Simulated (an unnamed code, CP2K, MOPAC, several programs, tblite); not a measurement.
K₂MgH₄ (I4/mmm) from semi-empirical methods to plane-wave DFT

K₂MgH₄ (started from an entry of an open crystallographic database) with hydrogen sites as listed, relaxed with r2SCAN in the unnamed code, was computed with several methods. It is tetragonal, I4/mmm (No. 139); conventional cell a = 4.011 Å, c = 13.533 Å, 15.55 Å³ an atom. K has 9 H at 2.80–2.84 Å; Mg has 6 H at 2.00–2.01 Å; H has 1 Mg at 2.00 Å and 5 K at 2.82–2.84 Å; H has 2 Mg at 2.01 Å and 4 K at 2.80 Å. Calculated for a static, non-magnetic cell.

```yaml
crystal:
  lattice:
    - [-2.00558, 2.00558, 6.76628]
    - [2.00558, -2.00558, 6.76628]
    - [2.00558, 2.00558, -6.76628]
  atoms:
    - { symbol: K, position: [0.35591, 0.35591, 0.00000] }
    - { symbol: K, position: [0.64409, 0.64409, 0.00000] }
    - { symbol: Mg, position: [0.00000, 0.00000, 0.00000] }
    - { symbol: H, position: [0.14779, 0.14779, 0.00000] }
    - { symbol: H, position: [0.85221, 0.85221, 0.00000] }
    - { symbol: H, position: [0.50000, 0.00000, 0.50000] }
    - { symbol: H, position: [0.00000, 0.50000, 0.50000] }
```

Gaps and times are for a single point on this cell; volume and bulk modulus come from each method's own relaxation or energy curve at fixed shape, which is too stiff where a cell has free coordinates or axes. Times are rough, from shared hosts (Arm Neoverse V2), and each method has its own mesh and cell size. A double dagger marks a value from a curve with shape and coordinates held. PM6 (MOPAC) and GFN1-xTB (tblite): levels, charges or heat of formation failed a check of plausibility, so no values are given. A star marks a curve whose lowest point is an end point. PM6 (MOPAC), PM7 (MOPAC), GFN1-xTB (tblite), GFN2-xTB (tblite) treat a cluster of cells at its zone centre, which samples few k points: where these miss a band edge, the gap comes out too large for that reason alone. Gaps from k meshes are read at a limited set of points (mesh, symmetry points, PBE's band edges), so each method's own least gap may be somewhat smaller. xTB and the PM methods were fitted mostly to molecules, and can miss a solid's gap by electronvolts. Minimal bases can be far off for gaps. PBE/DZVP lies far from plane-wave PBE here, an effect of basis or sampling. Curves at held shape can't give the bulk modulus of a layered or molecular crystal, so none is listed. d marks a direct gap, i an indirect one (no mark: not told apart), a dash a value that wasn't computed or didn't pass its checks.

```csv
method,kind,gap (eV),own volume (Å³/atom),bulk modulus (GPa),atoms computed,processor time
"light PBE (260 eV, its own mesh)",light plane-wave,3.48 i,–,–,7,1.3 s
PM6 (MOPAC),semi-empirical,–,–,–,126,–
PM7 (MOPAC),semi-empirical,6.28,17.32*‡,–,126,–
GFN1-xTB (tblite),tight binding,–,–,–,126,–
GFN2-xTB (tblite),tight binding,2.40,–,–,126,–
PBE,semilocal,3.50 i,15.92,–,7,12 s
r2SCAN,semilocal,4.03 i,15.55,–,7,28 s
PBE/SZV (CP2K),small basis,0.97 i,16.32‡,–,7,–
PBE/DZVP (CP2K),small basis,2.19 i,15.35‡,–,7,–
```

Against r2SCAN (4.03 eV) the nearest gap at the points sampled is that of PBE (-0.53 eV) and the farthest that of PBE/SZV (CP2K) (-3.06 eV). r2SCAN is only a yardstick of convenience: semilocal gaps usually lie below measured ones, which GLLB-SC and hybrids aim to mend.

Volumes against r2SCAN's: PBE +2.3 %.

Runs without a result: GLLB-SC (GPAW) (single point, out of time).
